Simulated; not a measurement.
**NaScSe2: a trial structure relaxed**

Where does NaScSe2 go from the start given, structure reported for this formula (R-3m, No. 166)?

Method: DFT PBE, scalar-relativistic, plane waves, PAW.

## Step 1: The system as given

The structure is trigonal, space group R-3m (No. 166). The conventional cell has a = 3.919 Å, b = 3.919 Å, c = 20.708 Å, α = 90.00°, β = 90.00°, γ = 120.00°. Na (site symmetry -3m) has 6 Se at 2.98 Å in its first shell of neighbours. Sc (site symmetry -3m) has 6 Se at 2.72 Å in its first shell of neighbours. Se (site symmetry 3m) is surrounded by 3 Sc at 2.72 Å and 3 Na at 2.98 Å.

Coordinates:

```cif
data_structure
_symmetry_space_group_name_H-M 'R-3m:H'
_symmetry_Int_Tables_number 166
_cell_length_a 3.9191
_cell_length_b 3.9191
_cell_length_c 20.7080
_cell_angle_alpha 90.000
_cell_angle_beta 90.000
_cell_angle_gamma 120.000
_cell_volume 275.45
loop_
_atom_site_label
_atom_site_type_symbol
_atom_site_symmetry_multiplicity
_atom_site_Wyckoff_symbol
_atom_site_fract_x
_atom_site_fract_y
_atom_site_fract_z
_atom_site_occupancy
Na1 Na 3 a 0.00000 0.00000 0.00000 1
Sc1 Sc 3 b 0.33333 0.66667 0.16667 1
Se1 Se 6 c 0.00000 0.00000 0.23958 1
```

## Step 2: Quick check of gap, pressure and forces

File input.yaml:

```yaml
crystal:
  lattice:
    - [1.9595499654, 1.1313467, 6.90267]
    - [-1.9595499654, 1.1313467, 6.90267]
    - [0.0, -2.2626934, 6.90267]
  atoms:
    - { symbol: Na, position: [0.0, 0.0, 0.0] }
    - { symbol: Sc, position: [0.5, 0.5, 0.5] }
    - { symbol: Se, position: [0.23958, 0.23958, 0.23958] }
    - { symbol: Se, position: [0.76042, 0.76042, 0.76042] }
basis:
  ecutwfc: 420
kpoints:
  mp_grid: { grid: [6, 6, 6] }
hamiltonian:
  xc: pbe
scf:
  occupations: { method: gaussian, width: 0.1 }
  lower_state_search: "off"
output:
  forces: true
  stress: true
  eigenvalues: true
```

Run with:

```sh
> dft run input.yaml --threads 1 --pin off --max-ram 2560MiB --backend cpu --events-out ev --progress --plain --runs-dir out
```

Log, cut to the lines that bear on the results:

```text
Warning: RAYON_NUM_THREADS=1 ignored (pool sized by the plan → 1); use --threads N
[...]
Pseudopotentials: kind: paw
Pseudopotential: Na, paw, valence charge 9, recommended cutoff 420 eV (normal), Na.paw
Pseudopotential: Sc, paw, valence charge 11, recommended cutoff 420 eV (normal), Sc.paw
Pseudopotential: Se, paw, valence charge 16, recommended cutoff 420 eV (normal), Se.paw
Functional definition: PBE
[...]
Crystal: 4 atoms, lattice volume = 91.816 Å³
Basis set: ecut = 420 eV, 1799 PW (Γ), FFT grids on a1−a3, a2−a3, a3, exchange–correlation on 54×54×100 points (8 copies of the dense FFT grid, shifted against one another)
Bands: 32, of which v1, the nominal top of the filled ones, is band 26 counted from 1 (25 counted from 0)
Symmetry: 12 space group operations
Space group: R-3m (ITA 166), of the structure as read, at distance tolerance 4.5e-5 Å
k-points: 32 of 216
[...]
SCF iter   1: F=—  HF=-14566.736663 eV  |F-HF|=—  |Δ(HF+E_count)|=         —  Δρ=5.90e-4  dr2=2.52e-4  ethr=1.77e-3  ⟨swp⟩=5.7  Hψ=3870  notcnv=0
[...]
SCF iter   6: F=-14566.736824 eV  HF=-14566.736824 eV  |F-HF|=1.10e-8  |Δ(HF+E_count)|=   1.09e-7  Δρ=6.35e-6  dr2=4.55e-8  ethr=1.92e-10  ⟨swp⟩=5.1  Hψ=3985  notcnv=0
[...]
SCF converged after 6 iterations
Free energy (F): -14566.736824 eV
[...]
E sigma→0 (E₀):  -14566.736824 eV
Fermi energy:    7.874835 eV
[...]
--- Forces (eV/Å), atoms counted from 1 ---
  atom   1  Na    -0.00000000     0.00000000     0.00000000
  atom   2  Sc     0.00000000     0.00000000    -0.00000000
  atom   3  Se     0.00000000    -0.00000000     0.06025219
  atom   4  Se    -0.00000000     0.00000000    -0.06025219
[...]
--- Stress (GPa, compression-positive) ---
        1.028608       0.000000      -0.000000
        0.000000       1.028608       0.000000
       -0.000000       0.000000       1.018862
  P = ⅓ Tr σ = 1.0254 GPa (10.254 kbar)
--- Band table (eV; the first three rows and the last of 32) ---
[...]
```

Wall time 3.9 s (1 thread of Arm Neoverse V2, shared host); peak memory 0.38 GiB.

From the probe: pressure 1.0 GPa, largest force 0.06 eV/Å, gap on this mesh 1.27 eV. The gap decides the next run's mesh: 12×12×12 points and a smearing of 0.02 eV.

## Step 3: Full relaxation

Edit input.yaml of step 2 so:

```diff
@@ -13,3 +13,3 @@
 kpoints:
-  mp_grid: { grid: [6, 6, 6] }
+  mp_grid: { grid: [12, 12, 12] }
 hamiltonian:
@@ -17,4 +17,3 @@
 scf:
-  occupations: { method: gaussian, width: 0.1 }
-  lower_state_search: "off"
+  occupations: { method: gaussian, width: 0.02 }
 output:
@@ -23 +22,6 @@
   eigenvalues: true
+relax:
+  adjacent_minimum: "off"
+  f_tol: 0.01
+  max_steps: 80
+  cell: { stress_tol: 0.05 }
```

Run with:

```sh
> dft run input.yaml --threads 1 --pin off --max-ram 2560MiB --backend cpu --events-out ev --progress --plain --runs-dir out
```

Log:

```text
Warning: RAYON_NUM_THREADS=1 ignored (pool sized by the plan → 1); use --threads N
basis.fft_grid_basis auto: the FFT boxes are laid along the combinations [[1, 0, -1], [0, 1, -1], [0, 0, 1]] of the cell's own vectors, 3.919, 3.919 and 7.264 Å long. The dense box has 27×27×50 points. Along the cell's own vectors, as sized, it would have 50×50×50, 3.43 times as many. Of the 12 symmetry operations that the crystal satisfies within crystal.symmetry.tolerance (time reversal apart; of a slab, those that keep its plane) the dense box along the cell's own vectors carries 12, and the one as laid loses 8 of those. basis.fft_grid_basis: typed keeps the cell's own vectors: state it where this run's energies or levels are differenced outside the engine with another run's, or held beside a run that keeps those vectors.
Engine: dft, aarch64-unknown-linux-gnu
[... 5 set-up lines as earlier in the session ...]
  parameter kappa = 0.804
  parameter beta = 0.06672455060314922
  exchange = pbe_x(kappa = kappa, mu = beta*pi^2/3)
  correlation = pbe_c(beta = beta)
Crystal: 4 atoms, lattice volume = 91.816 Å³
Basis set: ecut = 420 eV, 1799 PW (Γ), FFT grids on a1−a3, a2−a3, a3, exchange–correlation on 54×54×100 points (8 copies of the dense FFT grid, shifted against one another)
Bands: 32, of which v1, the nominal top of the filled ones, is band 26 counted from 1 (25 counted from 0)
[... 2 set-up lines as earlier in the session ...]
k-points: 189 of 1728
Non-local potential: Na, projectors of the file, l = 0: 3, l = 1: 2, l = 2: 1
Non-local potential: Sc, projectors of the file, l = 0: 3, l = 1: 2, l = 2: 3, l = 3: 1
Non-local potential: Se, projectors of the file, l = 0: 2, l = 1: 2, l = 2: 3, l = 3: 1
PAW form: soft (Blöchl's): semilocal exchange-correlation on the pseudo side does not see the compensation charge
PAW one-centre angular grid: Na, 110 points (default); XC on 64 Gauss nodes
PAW one-centre angular grid: Sc, 590 points (default); XC on 64 Gauss nodes
PAW one-centre angular grid: Se, 590 points (default); XC on 64 Gauss nodes
Initial density: superposition of atomic densities (neutral atoms: chi_scale 0, normalization atom), corrected by the library's trained network
Initial wavefunctions: pseudopotential atomic-orbital guess
Functional: x = pbe(κ = 0.804, μ = 0.2195149727645171), c = pbe(β = 0.06672455060314922)
SCF iter   1: F=—  HF=-14566.741199 eV  |F-HF|=—  |Δ(HF+E_count)|=         —  Δρ=6.71e-4  dr2=3.65e-4  ethr=1.77e-3  ⟨swp⟩=6.1  Hψ=21543  notcnv=0  defer=1
preconditioner: auto → Resta (q_TF=auto, 2.482 Å⁻¹)  ε∞=4.9  [insulator: Δε(μ)=1.263 eV  Ē_g=7.890 eV  σ=0.020 eV  W_gap=1.00  n_scr=28 (ndim 8)  ℏωp=15.5 eV  f_vac=0.050  D(μ)=0.00/eV (n_scr^D=0)  ε∞_Penn≈4.9]
SCF iter   2: F=—  HF=-14566.741674 eV  |F-HF|=—  |Δ(HF+E_count)|=   4.76e-4  Δρ=3.65e-4  dr2=1.01e-4  ethr=7.01e-7  ⟨swp⟩=2.1  Hψ=12726  notcnv=0  defer=81
SCF iter   3: F=—  HF=-14566.741771 eV  |F-HF|=—  |Δ(HF+E_count)|=   9.70e-5  Δρ=1.34e-4  dr2=1.42e-5  ethr=1.94e-7  ⟨swp⟩=2.0  Hψ=10382  notcnv=0  defer=81
SCF iter   4: F=—  HF=-14566.741751 eV  |F-HF|=—  |Δ(HF+E_count)|=   1.99e-5  Δρ=6.24e-5  dr2=2.83e-6  ethr=2.73e-8  ⟨swp⟩=2.0  Hψ=10382  notcnv=0  defer=81
SCF iter   5: F=—  HF=-14566.741754 eV  |F-HF|=—  |Δ(HF+E_count)|=   2.87e-6  Δρ=2.01e-5  dr2=4.15e-7  ethr=5.45e-9  ⟨swp⟩=2.0  Hψ=10382  notcnv=0  defer=81
SCF iter   6: F=-14566.741754 eV  HF=-14566.741754 eV  |F-HF|=1.33e-8  |Δ(HF+E_count)|=   1.96e-7  Δρ=6.99e-6  dr2=7.58e-8  ethr=1.92e-10  ⟨swp⟩=7.1  Hψ=25485  notcnv=0
SCF 1 converged in 6 iterations: F = -14566.741754 eV  dr2 = 7.58e-8
relax step   1: F+E_penalty+E_count = -14566.74175448 eV  Δ(F+E_penalty+E_count) = +0.000e0 eV  max|allowed force component| = 6.257e-2 eV/Å  Δτ_max = 0.0000 Å  P = +0.999 GPa  Ω = 91.816 Å³  (6 SCF iters, dr2 threshold 1.00e-7 eV, accepted)
Crystal: 4 atoms, lattice volume = 93.975 Å³
Basis set: ecut = 420 eV, 1835 PW (Γ), FFT grids on a1−a3, a2−a3, a3, exchange–correlation on 54×54×100 points (8 copies of the dense FFT grid, shifted against one another)
Initial density: handed on by an earlier stage of this run
Initial wavefunctions: those handed on with the density
iter 1 solved again at ethr=1.11e-5 eV; its pass at ethr=3.10e-3 eV (dr2=5.76e-3 eV) is discarded
SCF iter   1: F=—  HF=-14566.744649 eV  |F-HF|=—  |Δ(HF+E_count)|=         —  Δρ=1.78e-3  dr2=5.52e-3  ethr=1.11e-5  ⟨swp⟩=1.8  Hψ=28608  notcnv=0
preconditioner: auto → Resta (q_TF=auto, 2.472 Å⁻¹)  ε∞=4.9  [insulator: Δε(μ)=1.320 eV  Ē_g=7.803 eV  σ=0.020 eV  W_gap=1.00  n_scr=28 (ndim 8)  ℏωp=15.3 eV  f_vac=0.055  D(μ)=0.00/eV (n_scr^D=0)  ε∞_Penn≈4.9]
SCF iter   2: F=—  HF=-14566.743513 eV  |F-HF|=—  |Δ(HF+E_count)|=   1.14e-3  Δρ=6.14e-4  dr2=2.74e-4  ethr=1.06e-5  ⟨swp⟩=2.1  Hψ=8381  notcnv=0
SCF iter   3: F=—  HF=-14566.743450 eV  |F-HF|=—  |Δ(HF+E_count)|=   6.36e-5  Δρ=3.46e-4  dr2=9.70e-5  ethr=5.26e-7  ⟨swp⟩=2.7  Hψ=10937  notcnv=0
SCF iter   4: F=—  HF=-14566.743450 eV  |F-HF|=—  |Δ(HF+E_count)|=   3.14e-8  Δρ=8.17e-5  dr2=9.91e-6  ethr=1.87e-7  ⟨swp⟩=2.0  Hψ=7277  notcnv=0
SCF iter   5: F=—  HF=-14566.743450 eV  |F-HF|=—  |Δ(HF+E_count)|=   3.90e-7  Δρ=3.39e-5  dr2=1.14e-6  ethr=1.90e-8  ⟨swp⟩=2.0  Hψ=10588  notcnv=0
SCF iter   6: F=-14566.743451 eV  HF=-14566.743451 eV  |F-HF|=3.00e-9  |Δ(HF+E_count)|=   7.81e-7  Δρ=1.20e-5  dr2=1.34e-7  ethr=7.69e-10  ⟨swp⟩=5.0  Hψ=25057  notcnv=0
SCF 2 converged in 6 iterations: F = -14566.743451 eV  dr2 = 1.34e-7
relax step   2: F+E_penalty+E_count = -14566.74345072 eV  Δ(F+E_penalty+E_count) = -1.696e-3 eV  max|allowed force component| = 1.587e-1 eV/Å  Δτ_max = 0.0117 Å  P = -0.518 GPa  Ω = 93.975 Å³  energy of the carried Pulay correction = -1.561e-4 eV  (6 SCF iters, dr2 threshold 4.00e-7 eV, accepted)
Crystal: 4 atoms, lattice volume = 94.043 Å³
iter 1 solved again at ethr=3.95e-6 eV; its pass at ethr=3.10e-3 eV (dr2=2.05e-3 eV) is discarded
SCF iter   1: F=—  HF=-14566.746652 eV  |F-HF|=—  |Δ(HF+E_count)|=         —  Δρ=1.86e-3  dr2=1.97e-3  ethr=3.95e-6  ⟨swp⟩=1.8  Hψ=23159  notcnv=0
preconditioner: auto → Resta (q_TF=auto, 2.472 Å⁻¹)  ε∞=4.9  [insulator: Δε(μ)=1.311 eV  Ē_g=7.787 eV  σ=0.020 eV  W_gap=1.00  n_scr=28 (ndim 8)  ℏωp=15.3 eV  f_vac=0.059  D(μ)=0.00/eV (n_scr^D=0)  ε∞_Penn≈4.9]
SCF iter   2: F=—  HF=-14566.746120 eV  |F-HF|=—  |Δ(HF+E_count)|=   5.32e-4  Δρ=8.88e-4  dr2=3.77e-4  ethr=3.79e-6  ⟨swp⟩=2.0  Hψ=8134  notcnv=0
SCF iter   3: F=—  HF=-14566.746019 eV  |F-HF|=—  |Δ(HF+E_count)|=   1.01e-4  Δρ=1.47e-4  dr2=3.17e-5  ethr=7.26e-7  ⟨swp⟩=2.0  Hψ=11598  notcnv=0
SCF iter   4: F=—  HF=-14566.746021 eV  |F-HF|=—  |Δ(HF+E_count)|=   2.75e-6  Δρ=7.63e-5  dr2=5.35e-6  ethr=6.10e-8  ⟨swp⟩=2.0  Hψ=7245  notcnv=0
SCF iter   5: F=-14566.746021 eV  HF=-14566.746021 eV  |F-HF|=1.76e-8  |Δ(HF+E_count)|=   8.54e-8  Δρ=1.36e-5  dr2=2.27e-7  ethr=7.69e-10  ⟨swp⟩=3.0  Hψ=24934  notcnv=0
SCF 3 converged in 5 iterations: F = -14566.746021 eV  dr2 = 2.27e-7
relax step   3: F+E_penalty+E_count = -14566.74602135 eV  Δ(F+E_penalty+E_count) = -2.571e-3 eV  max|allowed force component| = 5.230e-2 eV/Å  Δτ_max = 0.0256 Å  P = -0.104 GPa  Ω = 94.043 Å³  energy of the carried Pulay correction = -1.609e-4 eV  (5 SCF iters, dr2 threshold 4.00e-7 eV, accepted)
Crystal: 4 atoms, lattice volume = 93.590 Å³
Basis set: ecut = 420 eV, 1823 PW (Γ), FFT grids on a1−a3, a2−a3, a3, exchange–correlation on 54×54×100 points (8 copies of the dense FFT grid, shifted against one another)
iter 1 solved again at ethr=8.89e-7 eV; its pass at ethr=3.10e-3 eV (dr2=4.62e-4 eV) is discarded
SCF iter   1: F=—  HF=-14566.746951 eV  |F-HF|=—  |Δ(HF+E_count)|=         —  Δρ=6.68e-4  dr2=4.45e-4  ethr=8.89e-7  ⟨swp⟩=2.0  Hψ=27962  notcnv=0
preconditioner: auto → Resta (q_TF=auto, 2.474 Å⁻¹)  ε∞=4.9  [insulator: Δε(μ)=1.286 eV  Ē_g=7.806 eV  σ=0.020 eV  W_gap=1.00  n_scr=28 (ndim 8)  ℏωp=15.4 eV  f_vac=0.056  D(μ)=0.00/eV (n_scr^D=0)  ε∞_Penn≈4.9]
SCF iter   2: F=—  HF=-14566.746857 eV  |F-HF|=—  |Δ(HF+E_count)|=   9.37e-5  Δρ=3.11e-4  dr2=4.90e-5  ethr=8.57e-7  ⟨swp⟩=2.0  Hψ=7247  notcnv=0
SCF iter   3: F=—  HF=-14566.746823 eV  |F-HF|=—  |Δ(HF+E_count)|=   3.40e-5  Δρ=1.12e-4  dr2=7.42e-6  ethr=9.42e-8  ⟨swp⟩=2.7  Hψ=10170  notcnv=0
SCF iter   4: F=—  HF=-14566.746824 eV  |F-HF|=—  |Δ(HF+E_count)|=   9.17e-7  Δρ=3.49e-5  dr2=1.30e-6  ethr=1.43e-8  ⟨swp⟩=2.0  Hψ=10584  notcnv=0
SCF iter   5: F=-14566.746825 eV  HF=-14566.746825 eV  |F-HF|=5.69e-9  |Δ(HF+E_count)|=   4.42e-7  Δρ=9.69e-6  dr2=1.05e-7  ethr=3.29e-10  ⟨swp⟩=2.9  Hψ=23180  notcnv=0
SCF 4 converged in 5 iterations: F = -14566.746825 eV  dr2 = 1.05e-7
relax step   4: F+E_penalty+E_count = -14566.74682480 eV  Δ(F+E_penalty+E_count) = -8.035e-4 eV  max|allowed force component| = 8.288e-4 eV/Å  Δτ_max = 0.0082 Å  P = +0.017 GPa  Ω = 93.590 Å³  energy of the carried Pulay correction = -1.285e-4 eV  (5 SCF iters, dr2 threshold 1.71e-7 eV, accepted)
Initial wavefunctions: pseudopotential atomic-orbital guess (no wavefunctions were taken with the density)
iter 1 solved again at ethr=4.96e-8 eV; its pass at ethr=3.10e-3 eV (dr2=2.58e-5 eV) is discarded
SCF iter   1: F=—  HF=-14566.743115 eV  |F-HF|=—  |Δ(HF+E_count)|=         —  Δρ=4.57e-4  dr2=5.72e-6  ethr=4.96e-8  ⟨swp⟩=3.0  Hψ=37108  notcnv=0
preconditioner: auto → Resta (q_TF=auto, 2.474 Å⁻¹)  ε∞=4.9  [insulator: Δε(μ)=1.291 eV  Ē_g=7.812 eV  σ=0.020 eV  W_gap=1.00  n_scr=28 (ndim 8)  ℏωp=15.4 eV  f_vac=0.056  D(μ)=0.00/eV (n_scr^D=0)  ε∞_Penn≈4.9]
SCF iter   2: F=—  HF=-14566.745976 eV  |F-HF|=—  |Δ(HF+E_count)|=   2.86e-3  Δρ=2.31e-4  dr2=1.16e-6  ethr=1.10e-8  ⟨swp⟩=2.0  Hψ=7710  notcnv=0
SCF iter   3: F=—  HF=-14566.746922 eV  |F-HF|=—  |Δ(HF+E_count)|=   9.46e-4  Δρ=3.70e-5  dr2=7.53e-8  ethr=2.22e-9  ⟨swp⟩=2.0  Hψ=8127  notcnv=0
SCF iter   4: F=—  HF=-14566.746946 eV  |F-HF|=—  |Δ(HF+E_count)|=   2.39e-5  Δρ=4.46e-6  dr2=1.75e-8  ethr=1.45e-10  ⟨swp⟩=2.0  Hψ=8769  notcnv=0
SCF iter   5: F=—  HF=-14566.746946 eV  |F-HF|=—  |Δ(HF+E_count)|=   1.73e-7  Δρ=1.01e-6  dr2=1.17e-9  ethr=3.36e-11  ⟨swp⟩=2.0  Hψ=8459  notcnv=0
SCF iter   6: F=—  HF=-14566.746946 eV  |F-HF|=—  |Δ(HF+E_count)|=  4.24e-10  Δρ=3.61e-7  dr2=1.75e-10  ethr=2.26e-12  ⟨swp⟩=2.0  Hψ=10582  notcnv=0
SCF iter   7: F=-14566.746946 eV  HF=-14566.746946 eV  |F-HF|=7.28e-12  |Δ(HF+E_count)|=  3.77e-10  Δρ=1.03e-7  dr2=1.18e-11  ethr=1.00e-12  ⟨swp⟩=4.1  Hψ=21243  notcnv=0
SCF 5 converged in 7 iterations: F = -14566.746946 eV  dr2 = 1.18e-11
relax step   5: F+E_penalty+E_count = -14566.74694622 eV  Δ(F+E_penalty+E_count) = -1.214e-4 eV  max|allowed force component| = 8.623e-4 eV/Å  Δτ_max = 0.0000 Å  P = +0.016 GPa  Ω = 93.590 Å³  stress off target by 2.57e-2 GPa  SCF on the basis re-selected at this cell (its energy is not comparable with the rows above)  (7 SCF iters)
basis re-selected at this cell: Δ(F+E_penalty+E_count) = -1.214e-4 eV, ΔP = -0.001 GPa vs the last step (what re-selecting the basis moved, of the pressure what is left beyond the Pulay correction that the steps carried, after the strain that the cell walked since its last selection, with what the two solves' SCF thresholds leave and, on support functions, any second-order correction that the steps lacked; it is no measure of the basis error at this ecutwfc). This SCF's stress stands 2.57e-2 GPa from its target on what of the cell is left free (relax.cell.stress_tol is 5.00e-2 GPa) and its largest allowed force component is 8.62e-4 eV/Å (relax.f_tol is 1.00e-2 eV/Å): within both
SCF converged after 7 iterations
Free energy (F): -14566.746946 eV
Harris-Foulkes:  -14566.746946 eV  (|F-HF|=7.28e-12)
Internal energy: -14566.746946 eV  (E = F + TS)
E sigma→0 (E₀):  -14566.746946 eV
Fermi energy:    7.659676 eV
--- Per-component energies (eV) ---
  E_band       = -1145.074689
  E_kinetic    = 621.443183
  E_local      = -7127.059796  (includes V_loc(G=0)·N_el)
  E_nonlocal   = -997.724168
  E_hartree    = 3226.083023
  E_xc         = -354.693188
  E_vxc        = -379.518353  (∫ρ·V_xc dr)
  E_paw        = -5039.181875  (= ΣΔE_a)
  E_vpaw       = 285.619512  (= ΣTr[D̂ρ^β])
  E_aug_tail   = -0.001230  (compensation charges beyond the density's cutoff)
  E_ewald      = -4895.612895
  E_smearing   = -0.000000  (= −TS)
  E_closure    = 0.000000  (closes the sum)
  Σ components = -14566.746946   (vs F -14566.746946, Δ=0.00e0)
--- Forces (eV/Å), atoms counted from 1 ---
  atom   1  Na    -0.00000000     0.00000000     0.00000000
  atom   2  Sc    -0.00000000     0.00000000     0.00000000
  atom   3  Se     0.00000000    -0.00000000     0.00086230
  atom   4  Se    -0.00000000    -0.00000000    -0.00086230
  max |Σ_I F_I| component: 2.31e-18 eV/Å
--- Stress (GPa, compression-positive) ---
        0.025666       0.000000       0.000000
        0.000000       0.025666      -0.000000
        0.000000      -0.000000      -0.003977
  P = ⅓ Tr σ = 0.0158 GPa (0.158 kbar)
--- Band table (eV; the first three rows and the last of 189) ---
  k-point 0: bands = ["-44.3144", "-42.5646", "-39.3538", "-39.3538", "-39.3537", "-39.3537", "-39.3482", "-39.3481", "-39.3481", "-39.3481", "-39.3478", "-39.3478", "-21.1742", "-21.1354", "-21.1354", "-16.2318", "-16.2318", "-16.2287", "-5.5217", "-4.6925", "3.0435", "5.3169", "5.3169", "6.5671", "7.0144", "7.0144", "8.9440", "8.9440", "9.1533", "10.3564", "10.9250", "10.9250"]
  k-point 1: bands = ["-44.3143", "-42.5644", "-39.3538", "-39.3537", "-39.3537", "-39.3537", "-39.3482", "-39.3481", "-39.3481", "-39.3481", "-39.3478", "-39.3478", "-21.1733", "-21.1393", "-21.1362", "-16.2330", "-16.2321", "-16.2284", "-5.4746", "-4.6832", "3.1211", "5.1258", "5.3255", "6.5601", "6.6341", "6.8751", "8.9661", "9.0794", "9.2086", "10.5390", "10.8013", "10.8757"]
  k-point 2: bands = ["-44.3142", "-42.5639", "-39.3538", "-39.3537", "-39.3536", "-39.3535", "-39.3482", "-39.3481", "-39.3480", "-39.3480", "-39.3478", "-39.3478", "-21.1710", "-21.1499", "-21.1385", "-16.2364", "-16.2328", "-16.2276", "-5.3417", "-4.6572", "3.3418", "4.7395", "5.3457", "5.6728", "6.5736", "6.6187", "8.8963", "9.3520", "9.3744", "10.2853", "10.7892", "11.5957"]
  k-point 188: bands = ["-44.3144", "-42.5646", "-39.3538", "-39.3538", "-39.3537", "-39.3537", "-39.3482", "-39.3481", "-39.3481", "-39.3481", "-39.3478", "-39.3478", "-21.1742", "-21.1354", "-21.1354", "-16.2318", "-16.2318", "-16.2289", "-5.4136", "-4.8398", "3.8489", "5.0319", "5.3540", "5.3540", "6.9236", "6.9236", "8.9520", "8.9520", "9.3106", "11.0162", "11.0162", "11.9673"]
--- Relaxed structure (4 steps of the walk, 4 accepted, 1 SCFs on fresh bases) ---
  F+E_penalty+E_count = -14566.74694622 eV   max|allowed force component| = 8.623e-4 eV/Å   (the final SCF, on the basis selected at the relaxed cell)
  cell:  # Å, volume = 93.5896 Å³
    - [1.9697959807133403, 1.1372622397134897, 6.962966940062882]
    - [-1.9697959807133403, 1.1372622397134897, 6.962966940062882]
    - [4.676768411798225e-33, -2.2745244794269808, 6.962966940062882]
  atoms:
    - { symbol: Na, position: [-6.282798815446841e-20, -6.282798815446765e-20, -6.282798815446799e-20] }
    - { symbol: Sc, position: [0.5, 0.5, 0.5] }
    - { symbol: Se, position: [0.23930810792493554, 0.23930810792493554, 0.23930810792493556] }
    - { symbol: Se, position: [0.7606918920750645, 0.7606918920750645, 0.7606918920750645] }
```

Wall time 1.9 min (1 thread of Arm Neoverse V2, shared host); peak memory 0.68 GiB.

The steps of the relaxation:

```csv
step,E - E(step 1) (eV/cell),largest force component (eV/Å),pressure (GPa),volume (Å³)
1,0.0000,0.0626,1.00,91.82
2,-0.0017,0.1587,-0.52,93.97
3,-0.0043,0.0523,-0.10,94.04
4,-0.0051,0.0008,0.02,93.59
5,-0.0052,0.0009,0.02,93.59
```

Step 1 is the start. Step 5 repeats the geometry before it on a plane-wave basis chosen anew for that cell, so its energy need not be comparable with the rows above.

Lengths and angles in the start's conventional setting:

|  | before | after | change |
| --- | --- | --- | --- |
| a (Å) | 3.919 | 3.940 | +0.5 % |
| b (Å) | 3.919 | 3.940 | +0.5 % |
| c (Å) | 20.708 | 20.889 | +0.9 % |
| volume (Å³/atom) | 22.95 | 23.40 | +1.9 % |
| shortest distance (Å) | 2.720 | 2.734 | +0.5 % |
| space group (0.01 Å) | R-3m | R-3m | same |

The run keeps the 12 symmetry operations of the start, so it could not have lowered the symmetry.

(Part 1 of 2 ends here.)
